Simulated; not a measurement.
# C5H5F3: a spread of methods and bases, part 2 of 2

Gaussian basis; the settings change from run to run. The steps go on from the part before.

## 8. wB97M-V/def2-mTZVPP

Set apart from the defaults: charge +1, multiplicity 2, atoms shaken by 0.15 Å, a grid of angular degree 47, relativity set to scalar.

in.yaml

```yaml
crystal:
  periodic: [false, false, false]
  atoms:
    - {symbol: F, position_ang: [-1.966908, -1.372104, -0.074970]}
    - {symbol: C, position_ang: [-1.017531, -0.939277, -0.034993]}
    - {symbol: C, position_ang: [-0.012350, -0.969171, 0.803640]}
    - {symbol: C, position_ang: [1.301327, 0.210648, 0.905778]}
    - {symbol: C, position_ang: [0.560743, 0.952343, -0.134772]}
    - {symbol: F, position_ang: [0.199198, 2.116692, 0.563018]}
    - {symbol: C, position_ang: [-0.879399, 0.345606, -0.919062]}
    - {symbol: F, position_ang: [-0.634808, 0.240596, -2.236157]}
    - {symbol: H, position_ang: [0.066329, -2.043074, 1.374914]}
    - {symbol: H, position_ang: [1.488676, 0.354594, 1.421049]}
    - {symbol: H, position_ang: [1.919841, -0.533948, 0.171463]}
    - {symbol: H, position_ang: [0.965719, 1.359917, -1.101308]}
    - {symbol: H, position_ang: [-1.812703, 1.174064, -0.746057]}
basis:
  gaussian: {orbitals: def2-mTZVPP, final_grid: {core_spheres: 20, valence_spheres: 16, degree: 47}}
total_charge: 1
magnetization: {spin_polarized: true, initial_magnetization: 1}
hamiltonian: {xc: {name: wB97M-V}, pseudopotentials: {relativity: scalar}}
```

Run with:

```sh
> dft run in.yaml --threads 4 --pin off --events-out ev --progress --plain --max-ram 11315MiB
```

Standard output:

```text
Functional definition: wB97M-V
  name "wB97M-V"
  cite "Mardirossian & Head-Gordon, J. Chem. Phys. 144, 214110 (2016) doi:10.1063/1.4952647"
  cite "Becke, J. Chem. Phys. 107, 8554 (1997) doi:10.1063/1.475007"
  cite "Vydrov & Van Voorhis, J. Chem. Phys. 133, 244103 (2010) doi:10.1063/1.3521275"
  # Of w^i u^j: cxij and so on, Table III.
  parameter omega = 0.3/bohr
  parameter cx = 0.15
  parameter cx01 = 1.007
  parameter cx10 = 0.259
  parameter css00 = 0.443
  parameter css04 = -1.437
  parameter css10 = -4.535
  parameter css20 = -3.390
  parameter css43 = 4.278
  parameter cos00 = 1.000
  parameter cos10 = 1.358
  parameter cos20 = 2.924
  parameter cos21 = -8.812
  parameter cos60 = -1.390
  parameter cos61 = 9.142
  parameter b = 6.0
  parameter c = 0.01
  gx(w, u) = 1 - cx + cx01*u + cx10*w
  gss(w, u) = css00 + css04*u^4 + css10*w + css20*w^2 + css43*w^4*u^3
  gos(w, u) = cos00 + cos10*w + (cos20 + cos21*u)*w^2 + (cos60 + cos61*u)*w^6
  exchange = spin_sum(e_x_unif_sr(omega)*gx(b97_w, b97_u_x)) + cx*exact_x_sr(omega) + exact_x_lr(omega)
  correlation = spin_sum(e_c_pw_mod_same_spin*gss(b97_w, b97_u_same))
      + integral(e_c_pw_mod_opposite_spin*gos(b97_w_opposite, b97_u_opposite)) + vv10(b, c)
1666 factors; their error is unknown
400 factors; integrals over basis functions are off by at most 6.2e-6 eV
mean field evaluation 1: about -13385.1301 eV, gradient 4.8e1 eV
mean field evaluation 2: about -13387.6503 eV, gradient 4.4e1 eV
mean field evaluation 4: about -13393.2004 eV, gradient 2.0e0 eV
mean field evaluation 8: about -13393.2499 eV, gradient 3.1e-1 eV
mean field evaluation 16: about -13393.2594 eV, gradient 2.5e-2 eV
mean field evaluation 32: about -13393.2595 eV, gradient 5.0e-5 eV
mean field -13393.25951984 eV, -492.1932090768 hartree, gradient 3.9e-5 eV, S^2 0.753418; 2 other end points of the search recorded, 0 dependent functions left out
reference -13393.25955751 eV, -492.1932104610 hartree; 31, 30 occupied and 161, 162 virtual orbitals, 1666 factors
Total energy: -13393.25955751 eV, -492.1932104610 hartree
Relativity: scalar
```

Wall time 27 s (4 threads of AMD EPYC 7R43, shared host); peak memory 1.4 GiB.

⟨S²⟩ 0.753.

## 9. r2SCAN50/STO-3G

Set apart from the defaults: D3(BJ) with three-body dispersion.

in.yaml

```yaml
crystal:
  periodic: [false, false, false]
  atoms:
    - {symbol: F, position_ang: [-2.101155, -1.597640, -0.097423]}
    - {symbol: C, position_ang: [-0.994766, -0.873867, 0.014480]}
    - {symbol: C, position_ang: [0.033710, -1.126583, 0.809495]}
    - {symbol: C, position_ang: [1.095324, -0.085643, 0.646174]}
    - {symbol: C, position_ang: [0.459201, 0.959109, -0.278575]}
    - {symbol: F, position_ang: [0.150043, 2.095172, 0.448205]}
    - {symbol: C, position_ang: [-0.836529, 0.347936, -0.817774]}
    - {symbol: F, position_ang: [-0.705706, 0.016170, -2.158231]}
    - {symbol: H, position_ang: [0.105883, -1.974589, 1.477693]}
    - {symbol: H, position_ang: [1.366462, 0.395944, 1.589188]}
    - {symbol: H, position_ang: [2.014347, -0.503348, 0.223266]}
    - {symbol: H, position_ang: [1.102889, 1.260817, -1.107323]}
    - {symbol: H, position_ang: [-1.669204, 1.051922, -0.734375]}
basis:
  gaussian: {orbitals: STO-3G}
hamiltonian: {xc: {name: r2SCAN50}, dispersion: d3bjatm}
output: {forces: true}
```

Same command.

Standard output:

```text
Functional definition: r2SCAN50
  name "r2SCAN50"
  cite "Bursch, Neugebauer, Ehlert & Grimme, J. Chem. Phys. 156, 134105 (2022) doi:10.1063/5.0086040"
  cite "Furness, Kaplan, Ning, Perdew & Sun, J. Phys. Chem. Lett. 11, 8208 (2020) doi:10.1021/acs.jpclett.0c02405"
  cite "Furness, Kaplan, Ning, Perdew & Sun, J. Phys. Chem. Lett. 11, 9248 (2020) doi:10.1021/acs.jpclett.0c03077"
  parent r2scan
  parameter a = 0.5
  parameter k0 = 0.174
  parameter k1 = 0.065
  parameter a1 = 4.9479
  exchange = (1 - a)*r2scan_x(k0 = k0, k1 = k1, a1 = a1) + a*exact_x
  correlation = r2scan_c
653 factors; integrals over basis functions are off by at most 3.6e-5 eV
mean field evaluation 1: about -13225.2044 eV, gradient 3.0e1 eV
mean field evaluation 2: about -13226.7336 eV, gradient 2.4e1 eV
mean field evaluation 4: about -13228.2552 eV, gradient 1.7e0 eV
mean field evaluation 8: about -13228.4141 eV, gradient 6.2e-2 eV
mean field -13228.41407599 eV, -486.1352507514 hartree, gradient 1.6e-5 eV, S^2 0.000000; 0 other end points of the search recorded, 0 dependent functions left out
the calculation of the forces begins
reference -13228.41407903 eV, -486.1352508633 hartree; 31, 31 occupied and 14, 14 virtual orbitals, 653 factors
Total energy: -13228.51390617 eV, -486.1389194429 hartree
Atom 0 at    -2.101155    -1.597640    -0.097423 Å, force    -1.050205    -0.708764    -0.098354 eV/Å
Atom 1 at    -0.994766    -0.873867     0.014480 Å, force     0.031809    -0.984644     1.199077 eV/Å
Atom 2 at     0.033710    -1.126583     0.809495 Å, force    -0.124818    -0.197535     0.027960 eV/Å
Atom 3 at     1.095324    -0.085643     0.646174 Å, force     0.963578    -0.415896     0.405781 eV/Å
Atom 4 at     0.459201     0.959109    -0.278575 Å, force     0.332524     1.427653     0.543131 eV/Å
Atom 5 at     0.150043     2.095172     0.448205 Å, force    -0.047793     0.521005     0.346626 eV/Å
Atom 6 at    -0.836529     0.347936    -0.817774 Å, force    -0.211461     0.343207    -1.747669 eV/Å
Atom 7 at    -0.705706     0.016170    -2.158231 Å, force     0.037342    -0.145327    -0.641643 eV/Å
Atom 8 at     0.105883    -1.974589     1.477693 Å, force     0.103231     0.014656     0.024764 eV/Å
Atom 9 at     1.366462     0.395944     1.589188 Å, force    -0.015300    -0.033120     0.023603 eV/Å
Atom 10 at     2.014347    -0.503348     0.223266 Å, force    -0.069315     0.044617    -0.003226 eV/Å
Atom 11 at     1.102889     1.260817    -1.107323 Å, force     0.402692    -0.202684    -0.472293 eV/Å
Atom 12 at    -1.669204     1.051922    -0.734375 Å, force    -0.352285     0.336832     0.392243 eV/Å
Dipole moment:     0.171188    -0.035360     0.112982 e Å
```

Wall time 1.4 s (4 threads of AMD EPYC 7R43, shared host).

Largest force 1.794 eV/Å, dipole 1.00 D.

## 10. MP2/aug-cc-pVDZ

This run has the search for lower states set to light.

in.yaml: that of step 9 with these lines changed.

```diff
@@ -17,4 +17,6 @@
 basis:
-  gaussian: {orbitals: STO-3G}
-hamiltonian: {xc: {name: r2SCAN50}, dispersion: d3bjatm}
+  gaussian: {orbitals: aug-cc-pVDZ}
+hamiltonian: {xc: {name: HF}}
+correlation: {method: mp2}
+scf: {lower_state_search: light}
 output: {forces: true}
```

Same command.

Standard output:

```text
Functional definition: HF
  name "HF"
  cite "Fock, Z. Phys. 61, 126 (1930) doi:10.1007/BF01340294"
  parent pbe
  exchange = exact_x
  correlation = 0
2242 factors; integrals over basis functions are off by at most 3.8e-4 eV
mean field evaluation 1: about -13345.5256 eV, gradient 4.1e1 eV
mean field evaluation 2: about -13345.5611 eV, gradient 4.1e1 eV
mean field evaluation 4: about -13349.7622 eV, gradient 4.9e0 eV
mean field evaluation 8: about -13349.8349 eV, gradient 2.4e-1 eV
mean field -13349.83527897 eV, -490.5973976589 hartree, gradient 1.3e-6 eV, S^2 0.000000; 0 other end points of the search recorded, 0 dependent functions left out
8 core orbitals not correlated: weight in the atoms' cores, before any rotation towards them, 1.000 or more for the frozen orbitals, at most 0.000 for the correlated occupied ones
reference -13349.83527897 eV, -490.5973976589 hartree; 23, 23 occupied and 198, 198 virtual orbitals, 2242 factors
second order -35.01498806 eV of doubles, -0.00000000 eV of singles
the calculation of the forces begins
mean field evaluation 16: about -13349.7904 eV, gradient 8.8e-1 eV
Total energy: -13384.85026703 eV, -491.8841747360 hartree
Atom 0 at    -2.101155    -1.597640    -0.097423 Å, force    -0.995618    -0.658310    -0.106675 eV/Å
Atom 1 at    -0.994766    -0.873867     0.014480 Å, force    -0.211313     0.616153    -0.559002 eV/Å
Atom 2 at     0.033710    -1.126583     0.809495 Å, force     0.773892    -0.399979     0.782230 eV/Å
Atom 3 at     1.095324    -0.085643     0.646174 Å, force     0.280290     0.054977     0.048578 eV/Å
Atom 4 at     0.459201     0.959109    -0.278575 Å, force     0.234573    -0.427933    -0.432367 eV/Å
Atom 5 at     0.150043     2.095172     0.448205 Å, force    -0.243318     0.775747     0.529352 eV/Å
Atom 6 at    -0.836529     0.347936    -0.817774 Å, force    -0.197266     0.299580     0.499486 eV/Å
Atom 7 at    -0.705706     0.016170    -2.158231 Å, force     0.114376    -0.253576    -0.895513 eV/Å
Atom 8 at     0.105883    -1.974589     1.477693 Å, force     0.009663    -0.287970     0.213402 eV/Å
Atom 9 at     1.366462     0.395944     1.589188 Å, force     0.048634     0.142977     0.248344 eV/Å
Atom 10 at     2.014347    -0.503348     0.223266 Å, force     0.226695    -0.110130    -0.133436 eV/Å
Atom 11 at     1.102889     1.260817    -1.107323 Å, force     0.162310     0.076313    -0.223448 eV/Å
Atom 12 at    -1.669204     1.051922    -0.734375 Å, force    -0.202917     0.172151     0.029050 eV/Å
Dipole moment:     0.353170    -0.080862     0.247076 e Å
```

Wall time 13 s (4 threads of AMD EPYC 7R43, shared host); peak memory 0.94 GiB.

Largest force 1.198 eV/Å, dipole 2.11 D.

## 11. The runs in one table

```
                level  charge  multiplicity  geometry  functions  energy (eV)   time
       B3LYP5/cc-pVDZ       0             1    scaled        137   -13406.077  1.4 s
       PBE/def2-TZVPD       0             1   relaxed        350   -13407.386   38 s
        B3LYP/cc-pVDZ       0             1   relaxed        137   -13417.084    7 s
r2SCAN50/x2c-TZVPPall       0             1   relaxed        318   -13421.538    6 s
     BHLYP/def2-TZVPP       0             1    scaled        318   -13410.163   29 s
      wB97/def2-mTZVP       0             1    scaled        167   -13415.250  1.6 s
  wB97M-V/def2-mTZVPP       1             2    shaken        192   -13393.260   27 s
      r2SCAN50/STO-3G       0             1   relaxed         45   -13228.514  1.4 s
      MP2/aug-cc-pVDZ       0             1   relaxed        229   -13384.850   13 s
```

## 12. Summary of results

What follows sums up all 2 parts.

```
                                         quantity                   value
                                             runs                       9
                                         quickest  r2SCAN50/STO-3G, 1.4 s
                                          slowest    PBE/def2-TZVPD, 38 s
spread of total energies, same state and geometry                193.0 eV
                  dipole, same state and geometry          1.00 to 2.11 D
```

What this shows: PBE/def2-TZVPD took 28 times as long as r2SCAN50/STO-3G. The jobs differ in tasks and options as well as level. Total energies at one charge and spin differ by 193 eV between levels, so only differences within one level mean anything. At the PBE0-D4/def2-TZVP geometry and in the same state, the sound runs without point charges leave forces up to 1.79 eV/Å (r2SCAN50/STO-3G), against 8.6 eV/Å where the atoms were moved. At that geometry and state the dipole changes by 111 % between the lowest and highest value.
